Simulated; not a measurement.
# C₂H₅BOSi: one molecule under many settings, part 2 of 2

Gaussian basis; the settings change from run to run. Earlier steps stand in the parts before.

## Step 7: wB97M-V/def2-TZVPD

Set apart from the defaults: charge +1, multiplicity 2, coordinates scaled by 1.12, density fitting with def2-universal-jkfit.

in.yaml reads:

```yaml
crystal:
  periodic: [false, false, false]
  atoms:
    - {symbol: O, position_ang: [-2.014439, 0.895526, 1.605385]}
    - {symbol: C, position_ang: [-0.981747, 0.383932, 0.904299]}
    - {symbol: B, position_ang: [0.295605, -0.843215, 1.391727]}
    - {symbol: Si, position_ang: [1.110956, -0.567781, -0.714423]}
    - {symbol: C, position_ang: [-0.559920, 0.768729, -0.726103]}
    - {symbol: H, position_ang: [0.446100, -1.477337, 2.553931]}
    - {symbol: H, position_ang: [2.598602, 0.161189, -0.895265]}
    - {symbol: H, position_ang: [0.988548, -1.852627, -1.769125]}
    - {symbol: H, position_ang: [-1.476756, 0.510930, -1.497588]}
    - {symbol: H, position_ang: [-0.313878, 1.963312, -0.849480]}
basis:
  gaussian: {orbitals: def2-TZVPD, fitting: {mean_field: def2-universal-jkfit}}
total_charge: 1
magnetization: {spin_polarized: true, initial_magnetization: 1}
hamiltonian: {xc: {name: wB97M-V}}
output: {forces: true}
```

On the command line:

```bash
$ dft run in.yaml --threads 2 --pin off --events-out ev --progress --plain --max-ram 4352MiB
```

Standard output:

```text
Functional definition: wB97M-V
  name "wB97M-V"
  cite "Mardirossian & Head-Gordon, J. Chem. Phys. 144, 214110 (2016) doi:10.1063/1.4952647"
  cite "Becke, J. Chem. Phys. 107, 8554 (1997) doi:10.1063/1.475007"
  cite "Vydrov & Van Voorhis, J. Chem. Phys. 133, 244103 (2010) doi:10.1063/1.3521275"
  # Of w^i u^j: cxij and so on, Table III.
  parameter omega = 0.3/bohr
  parameter cx = 0.15
  parameter cx01 = 1.007
  parameter cx10 = 0.259
  parameter css00 = 0.443
  parameter css04 = -1.437
  parameter css10 = -4.535
  parameter css20 = -3.390
  parameter css43 = 4.278
  parameter cos00 = 1.000
  parameter cos10 = 1.358
  parameter cos20 = 2.924
  parameter cos21 = -8.812
  parameter cos60 = -1.390
  parameter cos61 = 9.142
  parameter b = 6.0
  parameter c = 0.01
  gx(w, u) = 1 - cx + cx01*u + cx10*w
  gss(w, u) = css00 + css04*u^4 + css10*w + css20*w^2 + css43*w^4*u^3
  gos(w, u) = cos00 + cos10*w + (cos20 + cos21*u)*w^2 + (cos60 + cos61*u)*w^6
  exchange = spin_sum(e_x_unif_sr(omega)*gx(b97_w, b97_u_x)) + cx*exact_x_sr(omega) + exact_x_lr(omega)
  correlation = spin_sum(e_c_pw_mod_same_spin*gss(b97_w, b97_u_same))
      + integral(e_c_pw_mod_opposite_spin*gos(b97_w_opposite, b97_u_opposite)) + vv10(b, c)
520 factors; integrals over basis functions are off by at most 8.8e-1 eV
520 factors; integrals over basis functions are off by at most 2.3e-4 eV
mean field evaluation 1: about -12728.2507 eV, gradient 5.2e1 eV
mean field evaluation 2: about -12655.0735 eV, gradient 1.2e2 eV
mean field evaluation 4: about -12740.3368 eV, gradient 9.1e0 eV
mean field evaluation 8: about -12741.2342 eV, gradient 1.9e0 eV
mean field evaluation 16: about -12741.4684 eV, gradient 2.9e-2 eV
mean field evaluation 32: about -12740.7353 eV, gradient 3.3e0 eV
mean field -12741.46845900 eV, -468.2403293907 hartree, gradient 5.1e-5 eV, S^2 0.766224; 2 other end points of the search recorded, 0 dependent functions left out
the calculation of the forces begins
reference -12741.46852742 eV, -468.2403319052 hartree; 22, 21 occupied and 217, 218 virtual orbitals, 520 factors
Total energy: -12741.46852742 eV, -468.2403319052 hartree
Atom 0 at    -2.014439     0.895526     1.605385 Å, force     7.465886    -3.748118    -4.960887 eV/Å
Atom 1 at    -0.981747     0.383932     0.904299 Å, force    -5.847756     3.625226     2.335608 eV/Å
Atom 2 at     0.295605    -0.843215     1.391727 Å, force     0.500773    -0.598794     0.428340 eV/Å
Atom 3 at     1.110956    -0.567781    -0.714423 Å, force    -0.218029     0.264409    -0.266793 eV/Å
Atom 4 at    -0.559920     0.768729    -0.726103 Å, force    -0.477327     0.463669    -0.145065 eV/Å
Atom 5 at     0.446100    -1.477337     2.553931 Å, force    -0.565823     1.496307    -2.358854 eV/Å
Atom 6 at     2.598602     0.161189    -0.895265 Å, force    -2.311504    -0.999013     0.430731 eV/Å
Atom 7 at     0.988548    -1.852627    -1.769125 Å, force     0.019654     1.913400     1.692108 eV/Å
Atom 8 at    -1.476756     0.510930    -1.497588 Å, force     2.163551     0.597176     2.229663 eV/Å
Atom 9 at    -0.313878     1.963312    -0.849480 Å, force    -0.729425    -3.014262     0.615148 eV/Å
Dipole moment:     0.236576    -0.151339    -0.075928 e Å
```

Run time: 69 s. Hardware: 2 threads of Arm Neoverse N1, shared host; peak memory 0.88 GiB.

Largest force 9.716 eV/Å, ⟨S²⟩ 0.766.

## Step 8: RPBE/6-31++G**

in.yaml reads:

```yaml
crystal:
  periodic: [false, false, false]
  atoms:
    - {symbol: O, position_ang: [-1.798606, 0.799576, 1.433380]}
    - {symbol: C, position_ang: [-0.876560, 0.342796, 0.807410]}
    - {symbol: B, position_ang: [0.263933, -0.752871, 1.242613]}
    - {symbol: Si, position_ang: [0.991925, -0.506948, -0.637878]}
    - {symbol: C, position_ang: [-0.499928, 0.686365, -0.648306]}
    - {symbol: H, position_ang: [0.398303, -1.319051, 2.280295]}
    - {symbol: H, position_ang: [2.320180, 0.143919, -0.799344]}
    - {symbol: H, position_ang: [0.882632, -1.654131, -1.579576]}
    - {symbol: H, position_ang: [-1.318532, 0.456187, -1.337132]}
    - {symbol: H, position_ang: [-0.280248, 1.752958, -0.758464]}
basis:
  gaussian: {orbitals: "6-31++G**"}
hamiltonian: {xc: {name: RPBE}}
output: {forces: true}
```

Same command.

Standard output (excerpt; [...] marks lines left out):

```text
Functional definition: RPBE
  name "RPBE"
  cite "Hammer, Hansen & Nørskov, Phys. Rev. B 59, 7413 (1999) doi:10.1103/PhysRevB.59.7413"
  cite "Perdew, Burke & Ernzerhof, Phys. Rev. Lett. 77, 3865 (1996) doi:10.1103/PhysRevLett.77.3865"
[...]
1250 factors; their error is unknown
[...]
mean field -12753.55855511 eV, -468.6846322277 hartree, gradient 2.2e-5 eV, S^2 0.000000; 1 other end points of the search recorded, 0 dependent functions left out
[...]
reference -12753.55863846 eV, -468.6846352910 hartree; 22, 22 occupied and 107, 107 virtual orbitals, 1250 factors
Total energy: -12753.55863846 eV, -468.6846352910 hartree
Atom 0 at    -1.798606     0.799576     1.433380 Å, force    -1.851413     0.909522     1.264166 eV/Å
Atom 1 at    -0.876560     0.342796     0.807410 Å, force     1.318438    -0.732481    -0.700401 eV/Å
Atom 2 at     0.263933    -0.752871     1.242613 Å, force     0.180818    -0.194546     0.106117 eV/Å
Atom 3 at     0.991925    -0.506948    -0.637878 Å, force     0.310317    -0.229388    -0.048877 eV/Å
Atom 4 at    -0.499928     0.686365    -0.648306 Å, force    -0.005961     0.135146    -0.290055 eV/Å
Atom 5 at     0.398303    -1.319051     2.280295 Å, force     0.036954    -0.127151     0.228772 eV/Å
Atom 6 at     2.320180     0.143919    -0.799344 Å, force     0.248934     0.111218    -0.039096 eV/Å
Atom 7 at     0.882632    -1.654131    -1.579576 Å, force    -0.006031    -0.207644    -0.178959 eV/Å
Atom 8 at    -1.318532     0.456187    -1.337132 Å, force    -0.289603    -0.048153    -0.266594 eV/Å
Atom 9 at    -0.280248     1.752958    -0.758464 Å, force     0.057547     0.383476    -0.075074 eV/Å
Dipole moment:     0.295433    -0.109135    -0.279322 e Å
```

Wall time 5.5 s (2 threads of Arm Neoverse N1, shared host).

Largest force 2.419 eV/Å, dipole 2.02 D.

## Step 9: B2PLYP/x2c-TZVPPall

This run has unrestricted orbitals.

Changes to in.yaml since step 8:

```diff
@@ -14,4 +14,4 @@
 basis:
-  gaussian: {orbitals: "6-31++G**"}
-hamiltonian: {xc: {name: RPBE}}
-output: {forces: true}
+  gaussian: {orbitals: x2c-TZVPPall}
+magnetization: {spin_polarized: true, initial_magnetization: 0}
+hamiltonian: {xc: {name: B2PLYP}}
```

The command is unchanged.

Standard output (excerpt; [...] marks lines left out):

```text
Functional definition: B2PLYP
  name "B2PLYP"
  cite "Grimme, J. Chem. Phys. 124, 034108 (2006) doi:10.1063/1.2148954"
  cite "Becke, Phys. Rev. A 38, 3098 (1988) doi:10.1103/PhysRevA.38.3098"
  cite "Lee, Yang & Parr, Phys. Rev. B 37, 785 (1988) doi:10.1103/PhysRevB.37.785"
[...]
1410 factors; integrals over basis functions are off by at most 1.1e-3 eV
[...]
mean field -12761.01168362 eV, -468.9585296485 hartree, gradient 9.2e-6 eV, S^2 0.000000; 2 other end points of the search recorded, 0 dependent functions left out
9 core orbitals not correlated: weight in the atoms' cores, before any rotation towards them, 1.000 or more for the frozen orbitals, at most 0.000 for the correlated occupied ones
reference -12761.01185996 eV, -468.9585361291 hartree; 13, 13 occupied and 214, 214 virtual orbitals, 1410 factors
second order -25.32023531 eV of doubles, -0.00000000 eV of singles
Total energy: -12767.84832350 eV, -469.2097715300 hartree
Relativity: scalar
```

Wall time 33 s (2 threads of Arm Neoverse N1, shared host); peak memory 0.72 GiB.

⟨S²⟩ 0.000.

## Step 10: PBE0/x2c-TZVPPall

Options: coordinates scaled by 1.25, a point charge of -1.00 e beside it, D3(BJ) dispersion.

in.yaml reads:

```yaml
crystal:
  periodic: [false, false, false]
  atoms:
    - {symbol: O, position_ang: [-2.248258, 0.999470, 1.791724]}
    - {symbol: C, position_ang: [-1.095700, 0.428495, 1.009262]}
    - {symbol: B, position_ang: [0.329916, -0.941088, 1.553266]}
    - {symbol: Si, position_ang: [1.239906, -0.633685, -0.797347]}
    - {symbol: C, position_ang: [-0.624910, 0.857956, -0.810383]}
    - {symbol: H, position_ang: [0.497879, -1.648814, 2.850369]}
    - {symbol: H, position_ang: [2.900226, 0.179898, -0.999180]}
    - {symbol: H, position_ang: [1.103291, -2.067664, -1.974470]}
    - {symbol: H, position_ang: [-1.648165, 0.570234, -1.671415]}
    - {symbol: H, position_ang: [-0.350310, 2.191197, -0.948080]}
basis:
  gaussian: {orbitals: x2c-TZVPPall, point_charges: [{charge: -1.00, position_ang: [5.924, -0.180, 0.731]}]}
hamiltonian: {xc: {name: PBE0}, dispersion: d3bj}
output: {forces: true}
```

Same command.

Standard output (excerpt; [...] marks lines left out):

```text
Functional definition: PBE0
  name "PBE0"
  cite "Adamo & Barone, J. Chem. Phys. 110, 6158 (1999) doi:10.1063/1.478522"
  cite "Perdew, Burke & Ernzerhof, Phys. Rev. Lett. 77, 3865 (1996) doi:10.1103/PhysRevLett.77.3865"
  parent pbe
[...]
1278 factors; their error is unknown
[...]
mean field -12756.18829902 eV, -468.7812735338 hartree, gradient 3.1e-5 eV, S^2 0.000000; 0 other end points of the search recorded, 0 dependent functions left out
[...]
reference -12756.18833698 eV, -468.7812749290 hartree; 22, 22 occupied and 214, 214 virtual orbitals, 1278 factors
Total energy: -12756.42550765 eV, -468.7899907902 hartree
Relativity: scalar
Atom 0 at    -2.248258     0.999470     1.791724 Å, force     8.149534    -4.040765    -5.620181 eV/Å
Atom 1 at    -1.095700     0.428495     1.009262 Å, force    -4.995978     2.814029     2.786355 eV/Å
Atom 2 at     0.329916    -0.941088     1.553266 Å, force    -0.746572     0.682222    -0.321031 eV/Å
Atom 3 at     1.239906    -0.633685    -0.797347 Å, force    -0.505851     0.693770     0.319364 eV/Å
Atom 4 at    -0.624910     0.857956    -0.810383 Å, force    -0.979305     0.647235     0.144522 eV/Å
Atom 5 at     0.497879    -1.648814     2.850369 Å, force    -0.477088     1.762104    -3.118738 eV/Å
Atom 6 at     2.900226     0.179898    -0.999180 Å, force    -2.768195    -1.356084     0.418667 eV/Å
Atom 7 at     1.103291    -2.067664    -1.974470 Å, force     0.076257     2.315935     1.905929 eV/Å
Atom 8 at    -1.648165     0.570234    -1.671415 Å, force     3.249750     0.840968     2.930205 eV/Å
Atom 9 at    -0.350310     2.191197    -0.948080 Å, force    -0.850922    -4.361241     0.619662 eV/Å
Dipole moment:     1.144583    -0.371801    -0.370466 e Å
```

Run time: 12 s. Hardware: 2 threads of Arm Neoverse N1, shared host; peak memory 0.59 GiB.

Largest force 10.692 eV/Å, dipole 6.05 D.

## Step 11: The runs in one table

| level | charge | multiplicity | geometry | functions | energy (eV) | time |
| --- | --- | --- | --- | --- | --- | --- |
| r2SCAN/aug-cc-pVDZ | 0 | 1 | shaken | 164 | -12748.561 | 14 s |
| RPBE/def2-mTZVPP | 0 | 1 | relaxed | 133 | -12755.389 | 11 s |
| LC-wPBE/aug-cc-pVDZ | 0 | 1 | relaxed | 164 | -12748.702 | 7.5 s |
| wB97M-V/def2-mTZVP | 0 | 1 | relaxed | 118 | -12753.141 | 20 s |
| PBE0-DH/aug-pcseg-2 | 0 | 1 | relaxed | 349 | -12746.518 | 2.2 min |
| wB97M-V/def2-TZVPD | 1 | 2 | scaled | 239 | -12741.469 | 69 s |
| RPBE/6-31++G** | 0 | 1 | relaxed | 129 | -12753.559 | 5.5 s |
| B2PLYP/x2c-TZVPPall | 0 | 1 | relaxed | 236 | -12767.848 | 33 s |
| PBE0/x2c-TZVPPall | 0 | 1 | scaled, point charge | 236 | -12756.426 | 12 s |

## Step 12: What came out

This closing draws on all 2 parts.

| quantity | value |
| --- | --- |
| runs | 9 |
| quickest | RPBE/6-31++G**, 5.5 s |
| slowest | PBE0-DH/aug-pcseg-2, 2.2 min |
| spread of total energies, same state and geometry | 21.3 eV |
| dipole, same state and geometry | 1.97 to 2.33 D |

**Reading.** PBE0-DH/aug-pcseg-2 took 24 times as long as RPBE/6-31++G**. The jobs differ in tasks and options as well as level. The totals spread over 21 eV; they can't be compared across methods or bases. Some of these runs are scalar-relativistic and others not, which shifts the totals of all-electron atoms past neon by eV; core potentials, where a basis has them, take the core out of the total altogether. At that geometry and state the dipole changes by 18 % between the lowest and highest value.
